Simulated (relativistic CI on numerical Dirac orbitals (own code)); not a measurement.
# Co IX (Co⁸⁺): levels and lines

The task is the spectrum of Co⁸⁺: levels, purity of their labels, lifetimes and lines; runs with one setting changed show what the result hangs on.

Program: relativistic CI on numerical Dirac orbitals (own code) version 4. Level of theory: Dirac-Coulomb-Breit CI, KLI orbitals optimised for each configuration, model QED (radiative potential, 1s self-energy scaled to tabulated hydrogen-like ionisation energies). These are calculated values, not measurements, unless marked.

**What was measured.**

From NIST: ionisation energy of Co⁸⁺ 186.14 ± 0.25 eV.

The runs below are set against these values where they give the same quantity.

**1. Starting point**

```
ion                       : Co⁸⁺ (Co IX)
nuclear charge            : 27
electrons                 : 19
isotope                   : A = 59
first configuration typed : [Ar] 3d
```

The outer shells:

first configuration typed
```
[Ar] core
3d [↑ ][  ][  ][  ][  ]
```

**2. Base run**

Input settings:

```ini
atom Co  Z=27  charge=8  electrons=19
nucleus A=59  rms_radius_fm=3.7875
hamiltonian dirac-coulomb  breit=on  qed=on  c_scale=1
orbitals kli  potential=per-configuration
slater_scale 1
correlation none
mixing on
configurations
  [Ar] 3d
  [Ne] 3s2 3p5 3d2
  [Ne] 3s 3p6 3d2
  [Ar] 4s
  [Ar] 4p
  [Ar] 4d
  [Ar] 4f
  [Ar] 5s
  [Ar] 5p
  [Ne] 3s2 3p5 3d 4s
  [Ar] 5d
  [Ne] 3s2 3p5 3d 4p
  [Ar] 5f
  [Ne] 3p6 3d3
  [Ne] 3p5 3d4
end
```

Launch:

```bash
> python run_levels.py task.json out
```

task.json lists these runs, among others, and the program works through them in turn.

Results of the run (chosen fields of its result record, rounded):

```text
{
  "status": "converged",
  "levels [i, E_cm, J2, conf, term, w_term, jj, w_jj, g, tau_s, A_per_gI_MHz, B_per_Q_MHz]": [
    [0, 0, 3, "3s2 3p6 3d", "2D", 0.9979, "3d3/2", 0.9979, 0.7988, "-", 1617, 946.9],
    [1, 2383.1123, 5, "3s2 3p6 3d", "2D", 0.9979, "3d5/2", 0.9979, 1.2, 6.853, 703.6, 1330],
    [2, 417546.02, 1, "3s2 3p5 3d2", "4D*", 0.9968, "3p3/2^3 3d3/2^2", 0.5496, 0.0006893, 5.153e-07, 1473, "-"],
    [3, 418676.62, 3, "3s2 3p5 3d2", "4D*", 0.9872, "3p3/2^3 3d3/2 3d5/2", 0.402, 1.196, 1.808e-07, 924.6, 295.4],
    [4, 420568.76, 5, "3s2 3p5 3d2", "4D*", 0.9753, "3p3/2^3 3d3/2 3d5/2", 0.615, 1.367, 1.304e-07, 541, -663],
    [5, 423327.13, 7, "3s2 3p5 3d2", "4D*", 0.9747, "3p3/2^3 3d5/2^2", 0.3706, 1.423, 1.649e-07, 184.7, -2568],
    [6, 442092.34, 11, "3s2 3p5 3d2", "4G*", 0.9989, "3p3/2^3 3d5/2^2", 0.78, 1.272, "-", 1663, -7180],
    [7, 444003, 9, "3s2 3p5 3d2", "4G*", 0.9236, "3p3/2^3 3d3/2 3d5/2", 0.8525, 1.181, "-", 2148, -7408],
    [8, 446480.37, 7, "3s2 3p5 3d2", "4G*", 0.8689, "3p3/2^3 3d3/2^2", 0.417, 1.01, 4.596e-07, 2922, -7337],
    [9, 447712.37, 5, "3s2 3p5 3d2", "4P*", 0.9677, "3p3/2^3 3d3/2 3d5/2", 0.5137, 1.582, 1.367e-07, 2054, 3692],
    [10, 449189.64, 5, "3s2 3p5 3d2", "4G*", 0.7927, "3p3/2^3 3d3/2^2", 0.3745, 0.6612, 1.48e-07, 4051, -6291],
    [11, 451508.71, 3, "3s2 3p5 3d2", "4P*", 0.9712, "3p3/2^3 3d3/2 3d5/2", 0.3377, 1.725, 1.159e-07, 811.7, -3868],
    [12, 454404.31, 1, "3s2 3p5 3d2", "4P*", 0.9793, "3p3/2^3 3d3/2 3d5/2", 0.4491, 2.64, 4.055e-07, -1899, "-"],
    [13, 459371.75, 3, "3s2 3p5 3d2", "4F*", 0.714, "3p3/2^3 3d3/2^2", 0.535, 0.5277, 2.947e-09, 1210, 4534],
    [14, 461127.67, 5, "3s2 3p5 3d2", "4F*", 0.4412, "3p3/2^3 3d3/2^2", 0.2871, 1.053, 3.339e-09, 1676, 5637],
    [15, 461641.38, 9, "3s2 3p5 3d2", "4F*", 0.9032, "3p3/2^3 3d5/2^2", 0.6469, 1.315, 0.02438, 1394, 1.127e+04],
    [16, 462967.29, 7, "3s2 3p5 3d2", "4F*", 0.8104, "3p3/2^3 3d3/2 3d5/2", 0.5777, 1.198, 8.079e-08, 1237, 8277],
    [17, 466849.67, 5, "3s2 3p5 3d2", "4F*", 0.3427, "3p3/2^3 3d3/2 3d5/2", 0.3999, 1.027, 1.317e-09, 409.5, 3795],
    [18, 467198.14, 5, "3s2 3p5 3d2", "2F*", 0.5984, "3p3/2^3 3d5/2^2", 0.3325, 0.9249, 1.946e-09, 1593, 3673],
    [19, 468763.51, 3, "3s2 3p5 3d2", "2D*", 0.5363, "3p3/2^3 3d3/2 3d5/2", 0.3564, 0.8037, 4.071e-09, 440.4, 4991],
    [20, 471338.21, 7, "3s2 3p5 3d2", "2F*", 0.8874, "3p3/2^3 3d3/2 3d5/2", 0.4992, 1.145, 9.902e-10, 149.8, 4402],
    [21, 477221.53, 1, "3s2 3p5 3d2", "2P*", 0.984, "3p3/2^3 3d5/2^2", 0.6382, 0.6775, 1.193e-09, 1071, "-"],
    [22, 483052.45, 11, "3s2 3p5 3d2", "2H*", 0.9988, "3p3/2^3 3d3/2 3d5/2", 0.78, 1.09, 0.5654, 1861, -5103],
    [23, 484698.85, 3, "3s2 3p5 3d2", "2P*", 0.7628, "3p1/2 3p3/2^4 3d5/2^2", 0.5066, 1.216, 1.578e-09, -1552, -1295],
    [24, 485247.91, 7, "3s2 3p5 3d2", "2F*", 0.7344, "3p3/2^3 3d3/2^2", 0.4953, 1.084, 3.63e-10, 2536, -7102],
    "... 140 more rows left out ..."
  ],
  "lines, the strongest and those to the lowest levels [upper, lower, type, S_au, A_per_s, branching]": [
    [37, 0, "E2", 0.2728, 6.494e+05, 0.3242],
    [37, 1, "E2", 0.4151, 9.662e+05, 0.4824],
    [42, 0, "E1", 2.181, 1.596e+11, 0.957],
    [43, 1, "E1", 3.02, 1.701e+11, 1],
    [47, 1, "E1", 1.472, 2.233e+11, 0.9192],
    [48, 1, "E1", 4.276, 4.427e+11, 0.9432],
    [49, 0, "E1", 2.751, 4.331e+11, 0.913],
    [66, 0, "E1", 1.027, 2.744e+11, 0.9149],
    [67, 1, "E1", 1.483, 2.949e+11, 0.9814],
    [129, 0, "E1", 0.3365, 1.634e+11, 0.8911],
    [130, 1, "E1", 0.4832, 1.75e+11, 0.955],
    [158, 37, "E1", 1.235, 3.723e+11, 0.9588],
    [159, 37, "E1", 2.473, 3.726e+11, 0.9605],
    [160, 44, "E1", 1.067, 3.146e+11, 0.6787],
    [161, 45, "E1", 1.76, 2.569e+11, 0.5593],
    [162, 44, "E1", 1.223, 1.872e+11, 0.4706],
    [163, 45, "E1", 3.087, 3.136e+11, 0.7961],
    [164, 45, "E1", 1.085, 3.414e+11, 0.734]
  ],
  "n_levels_all": 364,
  "total_energy [Ha]": -1370.3594361,
  "configurations [conf, odd, states, E_av_cm, breit_Ha, qed_Ha, corr_Ha]": [
    ["3s2 3p6 3d", 0, 10, 4011.81, 0.5333, 0.3571, "-"],
    ["3s2 3p5 3d2", 1, 270, 498185, 0.5296, 0.3571, "-"],
    ["3s 3p6 3d2", 0, 90, 871033, 0.5302, 0.3543, "-"],
    ["3s2 3p6 4s", 0, 2, 539380, 0.5345, 0.3581, "-"],
    ["3s2 3p6 4p", 1, 6, 643242, 0.5346, 0.3574, "-"],
    ["3s2 3p6 4d", 0, 10, 801203, 0.5336, 0.3573, "-"],
    ["3s2 3p6 4f", 1, 14, 921057, 0.5335, 0.3574, "-"],
    ["3s2 3p6 5s", 0, 2, 958520, 0.534, 0.3577, "-"],
    ["3s2 3p6 5p", 1, 6, 1.004e+06, 0.5341, 0.3574, "-"],
    ["3s2 3p5 3d 4s", 1, 120, 1.02263e+06, 0.5306, 0.358, "-"],
    ["3s2 3p6 5d", 0, 10, 1.07371e+06, 0.5336, 0.3574, "-"],
    ["3s2 3p5 3d 4p", 0, 360, 1.12686e+06, 0.5307, 0.3573, "-"],
    ["3s2 3p6 5f", 1, 14, 1.12716e+06, 0.5336, 0.3574, "-"],
    ["3p6 3d3", 0, 120, 1.75808e+06, 0.5271, 0.3516, "-"],
    "... 1 more rows left out ..."
  ],
  "radial 3s2 3p6 3d [Ha, bohr]": {"<r^-3>(3d)": 10.382, "<r^1>(3d)": 0.7226, "<r^2>(3d)": 0.61968, "<r^4>(3d)": 0.69912, "zeta(3d)": 0.0043451},
  "radial 3s2 3p5 3d2 [Ha, bohr]": {"<r^-3>(3p)": 83.741, "<r^1>(3p)": 0.73103, "<r^2>(3p)": 0.61836, "<r^4>(3p)": 0.60857, "zeta(3p)": 0.054173, "<r^-3>(3d)": 10.328, "<r^1>(3d)": 0.72405, "<r^2>(3d)": 0.62217, "<r^4>(3d)": 0.70477, "F2(3d,3d)": 0.62211, "F4(3d,3d)": 0.3964, "F2(3p,3d)": 0.60679, "G1(3p,3d)": 0.72193, "G3(3p,3d)": 0.45684, "zeta(3d)": 0.0042037},
  "ionisation_energy [eV]": 184.978
}
```

Run time: 0.49 s. Hardware: 1 thread of AMD EPYC 9R45 (Zen 5), shared host.

The same levels in spectroscopic notation (° marks odd parity):

```
          level  energy (cm⁻¹)  LS purity (%)  jj purity (%)  radiative lifetime (s)
       3d 2D3/2            0.0            100            100                       -
       3d 2D5/2         2383.1            100            100                     6.9
 3p5 3d2 4D°1/2         417546            100             55                 5.2e-07
 3p5 3d2 4D°3/2         418677             99             40                 1.8e-07
 3p5 3d2 4D°5/2         420569             98             62                 1.3e-07
 3p5 3d2 4D°7/2         423327             97             37                 1.6e-07
3p5 3d2 4G°11/2         442092            100             78                       -
 3p5 3d2 4G°9/2         444003             92             85                       -
 3p5 3d2 4G°7/2         446480             87             42                 4.6e-07
 3p5 3d2 4P°5/2         447712             97             51                 1.4e-07
 3p5 3d2 4G°5/2         449190             79             37                 1.5e-07
 3p5 3d2 4P°3/2         451509             97             34                 1.2e-07
 3p5 3d2 4P°1/2         454404             98             45                 4.1e-07
 3p5 3d2 4F°3/2         459372             71             54                 2.9e-09
```

Where the configurations lie:

```
configuration  levels among the lowest 60  parity  lowest (cm⁻¹)  highest (cm⁻¹)
           3d                           2    even            0.0          2383.1
      3p5 3d2                          45     odd         417546          677379
           4s                           1    even         531746          531746
           4p                           2     odd         631508          635582
           4d                           2    even         795838          796499
   3s 3p6 3d2                           8    even         827380          876830
```

Strongest E1 lines among the lowest 165 of 364 levels, by gA:

```
                upper      lower  wavelength (nm)   A (1/s)
  3p5 3d2 2D°5/2 (ii)   3d 2D5/2            14.83  4.43e+11
            4f 2F°7/2   3d 2D5/2            10.84  2.95e+11
 3p5 3d 4p 2D5/2 (vi)  4p 2P°3/2            14.92  3.14e+11
 3p5 3d2 2D°3/2 (iii)   3d 2D3/2            14.76  4.33e+11
            4f 2F°5/2   3d 2D3/2            10.81  2.74e+11
3p5 3d 4s 2P°3/2 (ii)   4s 2S1/2            14.98  3.73e+11
            5f 2F°7/2   3d 2D5/2            8.877  1.75e+11
 3p5 3d2 2F°7/2 (iii)   3d 2D5/2            16.50   1.7e+11
3p5 3d 4p 2P3/2 (iii)  4p 2P°3/2            15.14  2.57e+11
            5f 2F°5/2   3d 2D3/2            8.859  1.63e+11
```

**3. Slater integrals scaled by 0.9**

The settings differ from step 2 so:

```diff
@@ -4,3 +4,3 @@
 orbitals kli  potential=per-configuration
-slater_scale 1
+slater_scale 0.9
 correlation none
```

From the record:

```text
{
  "status": "converged",
  "levels [i, E_cm, J2, conf, term, w_term, w_jj]": [
    [0, 0, 3, "3s2 3p6 3d", "2D", 0.9982, 0.9982],
    [1, 2383.5866, 5, "3s2 3p6 3d", "2D", 0.9982, 0.9982],
    [2, 424764.82, 1, "3s2 3p5 3d2", "4D*", 0.9964, 0.5555],
    [3, 425867.9, 3, "3s2 3p5 3d2", "4D*", 0.9849, 0.4013],
    [4, 427713.88, 5, "3s2 3p5 3d2", "4D*", 0.9706, 0.6254],
    [5, 430424.29, 7, "3s2 3p5 3d2", "4D*", 0.9697, 0.3726],
    [6, 446862.29, 11, "3s2 3p5 3d2", "4G*", 0.9988, 0.7781],
    [7, 448639.92, 9, "3s2 3p5 3d2", "4G*", 0.9133, 0.86],
    [8, 451023.62, 7, "3s2 3p5 3d2", "4G*", 0.8489, 0.4285],
    [9, 452042.38, 5, "3s2 3p5 3d2", "4P*", 0.9612, 0.5099],
    [10, 453615.09, 5, "3s2 3p5 3d2", "4G*", 0.7478, 0.4003],
    [11, 455773.49, 3, "3s2 3p5 3d2", "4P*", 0.9651, 0.3458],
    [12, 458676.51, 1, "3s2 3p5 3d2", "4P*", 0.9745, 0.4649],
    [13, 462494.85, 3, "3s2 3p5 3d2", "4F*", 0.6831, 0.5434],
    [14, 464331.98, 5, "3s2 3p5 3d2", "2D*", 0.4893, 0.3199],
    [15, 464823.89, 9, "3s2 3p5 3d2", "4F*", 0.8883, 0.6553],
    "... 149 more rows left out ..."
  ],
  "n_levels_all": 364,
  "total_energy [Ha]": -1370.3574002,
  "configurations [conf, odd, states, E_av_cm, breit_Ha, qed_Ha, corr_Ha]": [
    ["3s2 3p6 3d", 0, 10, 3564.98, 0.5333, 0.3571, "-"],
    ["3s2 3p5 3d2", 1, 270, 497738, 0.5296, 0.3571, "-"],
    ["3s 3p6 3d2", 0, 90, 870586, 0.5302, 0.3543, "-"],
    ["3s2 3p6 4s", 0, 2, 538934, 0.5345, 0.3581, "-"],
    ["3s2 3p6 4p", 1, 6, 642795, 0.5346, 0.3574, "-"],
    ["3s2 3p6 4d", 0, 10, 800756, 0.5336, 0.3573, "-"],
    ["3s2 3p6 4f", 1, 14, 920611, 0.5335, 0.3574, "-"],
    ["3s2 3p6 5s", 0, 2, 958073, 0.534, 0.3577, "-"],
    ["3s2 3p6 5p", 1, 6, 1.00355e+06, 0.5341, 0.3574, "-"],
    ["3s2 3p5 3d 4s", 1, 120, 1.02218e+06, 0.5306, 0.358, "-"],
    ["3s2 3p6 5d", 0, 10, 1.07327e+06, 0.5336, 0.3574, "-"],
    ["3s2 3p5 3d 4p", 0, 360, 1.12642e+06, 0.5307, 0.3573, "-"],
    ["3s2 3p6 5f", 1, 14, 1.12671e+06, 0.5336, 0.3574, "-"],
    ["3p6 3d3", 0, 120, 1.75763e+06, 0.5271, 0.3516, "-"],
    "... 1 more rows left out ..."
  ],
  "ionisation_energy [eV]": 184.978
}
```

Run time: 0.49 s. Hardware: 1 thread of AMD EPYC 9R45 (Zen 5), shared host.

Shifts of the excitation energies against the main run, counted from its lowest level (cm⁻¹):

```
          level  main run    shift
       3d 2D5/2    2383.1     +0.5
 3p5 3d2 4D°1/2    417546  +7218.8
 3p5 3d2 4D°3/2    418677  +7191.3
 3p5 3d2 4D°5/2    420569  +7145.1
 3p5 3d2 4D°7/2    423327  +7097.2
3p5 3d2 4G°11/2    442092  +4769.9
 3p5 3d2 4G°9/2    444003  +4636.9
 3p5 3d2 4G°7/2    446480  +4543.2
 3p5 3d2 4P°5/2    447712  +4330.0
 3p5 3d2 4G°5/2    449190  +4425.5
 3p5 3d2 4P°3/2    451509  +4264.8
 3p5 3d2 4P°1/2    454404  +4272.2
```

**4. Without configuration mixing**

The settings differ from step 3 so:

```diff
@@ -4,5 +4,5 @@
 orbitals kli  potential=per-configuration
-slater_scale 0.9
+slater_scale 1
 correlation none
-mixing on
+mixing off
 configurations
```

From the record:

```text
{
  "status": "converged",
  "levels [i, E_cm, J2, conf, term, w_term, w_jj]": [
    [0, 0, 3, "3s2 3p6 3d", "2D", 1, 1],
    [1, 2393.5328, 5, "3s2 3p6 3d", "2D", 1, 1],
    [2, 416004.1, 1, "3s2 3p5 3d2", "4D*", 0.9974, 0.5499],
    [3, 417135.11, 3, "3s2 3p5 3d2", "4D*", 0.9878, 0.4023],
    [4, 419027.85, 5, "3s2 3p5 3d2", "4D*", 0.9759, 0.6154],
    [5, 421787.46, 7, "3s2 3p5 3d2", "4D*", 0.9753, 0.371],
    [6, 440529.92, 11, "3s2 3p5 3d2", "4G*", 0.9994, 0.7804],
    [7, 442440.21, 9, "3s2 3p5 3d2", "4G*", 0.9241, 0.853],
    [8, 444919, 7, "3s2 3p5 3d2", "4G*", 0.8696, 0.417],
    [9, 446186.06, 5, "3s2 3p5 3d2", "4P*", 0.9679, 0.5131],
    [10, 447639.38, 5, "3s2 3p5 3d2", "4G*", 0.7948, 0.3729],
    [11, 449986.61, 3, "3s2 3p5 3d2", "4P*", 0.9721, 0.3377],
    [12, 452880.37, 1, "3s2 3p5 3d2", "4P*", 0.9801, 0.4491],
    [13, 457843.88, 3, "3s2 3p5 3d2", "4F*", 0.7193, 0.5333],
    [14, 459619.49, 5, "3s2 3p5 3d2", "4F*", 0.4515, 0.2864],
    [15, 460082.41, 9, "3s2 3p5 3d2", "4F*", 0.9038, 0.6473],
    "... 149 more rows left out ..."
  ],
  "n_levels_all": 364,
  "total_energy [Ha]": -1370.3477003,
  "configurations [conf, odd, states, E_av_cm, breit_Ha, qed_Ha, corr_Ha]": [
    ["3s2 3p6 3d", 0, 10, 1436.12, 0.5333, 0.3571, "-"],
    ["3s2 3p5 3d2", 1, 270, 495609, 0.5296, 0.3571, "-"],
    ["3s 3p6 3d2", 0, 90, 868457, 0.5302, 0.3543, "-"],
    ["3s2 3p6 4s", 0, 2, 536805, 0.5345, 0.3581, "-"],
    ["3s2 3p6 4p", 1, 6, 640666, 0.5346, 0.3574, "-"],
    ["3s2 3p6 4d", 0, 10, 798627, 0.5336, 0.3573, "-"],
    ["3s2 3p6 4f", 1, 14, 918482, 0.5335, 0.3574, "-"],
    ["3s2 3p6 5s", 0, 2, 955945, 0.534, 0.3577, "-"],
    ["3s2 3p6 5p", 1, 6, 1.00142e+06, 0.5341, 0.3574, "-"],
    ["3s2 3p5 3d 4s", 1, 120, 1.02005e+06, 0.5306, 0.358, "-"],
    ["3s2 3p6 5d", 0, 10, 1.07114e+06, 0.5336, 0.3574, "-"],
    ["3s2 3p5 3d 4p", 0, 360, 1.12429e+06, 0.5307, 0.3573, "-"],
    ["3s2 3p6 5f", 1, 14, 1.12459e+06, 0.5336, 0.3574, "-"],
    ["3p6 3d3", 0, 120, 1.7555e+06, 0.5271, 0.3516, "-"],
    "... 1 more rows left out ..."
  ]
}
```

Wall time 0.48 s (1 thread of AMD EPYC 9R45 (Zen 5), shared host).

How the levels moved (cm⁻¹, from the main run's lowest level):

```
          level  main run    shift
       3d 2D5/2    2383.1    +10.4
 3p5 3d2 4D°1/2    417546  -1541.9
 3p5 3d2 4D°3/2    418677  -1541.5
 3p5 3d2 4D°5/2    420569  -1540.9
 3p5 3d2 4D°7/2    423327  -1539.7
3p5 3d2 4G°11/2    442092  -1562.4
 3p5 3d2 4G°9/2    444003  -1562.8
 3p5 3d2 4G°7/2    446480  -1561.4
 3p5 3d2 4P°5/2    447712  -1526.3
 3p5 3d2 4G°5/2    449190  -1550.3
 3p5 3d2 4P°3/2    451509  -1522.1
 3p5 3d2 4P°1/2    454404  -1523.9
```

**5. The first 3 configurations alone**

Input settings:

```ini
atom Co  Z=27  charge=8  electrons=19
nucleus A=59  rms_radius_fm=3.7875
hamiltonian dirac-coulomb  breit=on  qed=on  c_scale=1
orbitals kli  potential=per-configuration
slater_scale 1
correlation none
mixing on
configurations
  [Ar] 3d
  [Ne] 3s2 3p5 3d2
  [Ne] 3s 3p6 3d2
end
```

From the record:

```text
{
  "status": "converged",
  "levels [i, E_cm, J2, conf, term, w_term, w_jj]": [
    [0, 0, 3, "3s2 3p6 3d", "2D", 0.9988, 0.9988],
    [1, 2391.7687, 5, "3s2 3p6 3d", "2D", 0.9988, 0.9988],
    [2, 417012.39, 1, "3s2 3p5 3d2", "4D*", 0.9974, 0.5499],
    [3, 418143.4, 3, "3s2 3p5 3d2", "4D*", 0.9878, 0.4023],
    [4, 420036.14, 5, "3s2 3p5 3d2", "4D*", 0.9759, 0.6154],
    [5, 422795.75, 7, "3s2 3p5 3d2", "4D*", 0.9753, 0.371],
    [6, 441538.22, 11, "3s2 3p5 3d2", "4G*", 0.9994, 0.7804],
    [7, 443448.5, 9, "3s2 3p5 3d2", "4G*", 0.9241, 0.853],
    [8, 445927.29, 7, "3s2 3p5 3d2", "4G*", 0.8696, 0.417],
    [9, 447194.35, 5, "3s2 3p5 3d2", "4P*", 0.9679, 0.5131],
    [10, 448647.67, 5, "3s2 3p5 3d2", "4G*", 0.7948, 0.3729],
    [11, 450994.91, 3, "3s2 3p5 3d2", "4P*", 0.9721, 0.3377],
    "... 51 more rows left out ..."
  ],
  "n_levels_all": 63,
  "total_energy [Ha]": -1370.3522945,
  "configurations [conf, odd, states, E_av_cm, breit_Ha, qed_Ha, corr_Ha]": [
    ["3s2 3p6 3d", 0, 10, 2444.42, 0.5333, 0.3571, "-"],
    ["3s2 3p5 3d2", 1, 270, 496617, 0.5296, 0.3571, "-"],
    ["3s 3p6 3d2", 0, 90, 869466, 0.5302, 0.3543, "-"]
  ]
}
```

It took 0.093 s on 1 thread of AMD EPYC 9R45 (Zen 5), shared host.

How the levels moved (cm⁻¹, from the main run's lowest level):

```
          level  main run   shift
       3d 2D5/2    2383.1    +8.7
 3p5 3d2 4D°1/2    417546  -533.6
 3p5 3d2 4D°3/2    418677  -533.2
 3p5 3d2 4D°5/2    420569  -532.6
 3p5 3d2 4D°7/2    423327  -531.4
3p5 3d2 4G°11/2    442092  -554.1
 3p5 3d2 4G°9/2    444003  -554.5
 3p5 3d2 4G°7/2    446480  -553.1
 3p5 3d2 4P°5/2    447712  -518.0
 3p5 3d2 4G°5/2    449190  -542.0
 3p5 3d2 4P°3/2    451509  -513.8
 3p5 3d2 4P°1/2    454404  -515.6
```

**6. The runs side by side**

| run | time | mean size of shift, levels followed (cm⁻¹) | lowest level | ionisation energy (eV) |
| --- | --- | --- | --- | --- |
| main run | 0.49 s | 0 | 3d 2D3/2 | 184.98 |
| Slater integrals scaled by 0.9 | 0.49 s | 4991 | 3d 2D3/2 | 184.98 |
| without configuration mixing | 0.48 s | 1415 | 3d 2D3/2 | - |
| the first 3 configurations alone | 0.093 s | 491 | 3d 2D3/2 | - |

The measured ionisation energy (NIST) is 186.14 eV.

**7. What came out**

| quantity | value |
| --- | --- |
| lowest level | 3d 2D3/2 |
| first excitation | 3d 2D5/2, 2383.1 cm⁻¹ |
| lowest level of the other parity | 3p5 3d2 4D°1/2, 417546 cm⁻¹ |
| levels in the model | 364 |
| fastest E1 line (by rate) to the lowest level among the lowest 165 of 364 levels | 14.76 nm, from 3p5 3d2 2D°3/2 (iii) |
| ionisation energy | 184.98 eV |
| ionisation energy, measured (NIST) | 186.14 eV |

3d 2D3/2 comes out lowest; its LS label holds 100 % and its jj label 100 %; over the low levels the means are 91 and 57 %, so LS coupling describes them better. Against the measured ionisation energy the result lies 0.62 % low. Of the changes tried, the run «Slater integrals scaled by 0.9» moves the low levels most, by 4991 cm⁻¹ on average. Lifetimes count radiative decay inside the model alone.
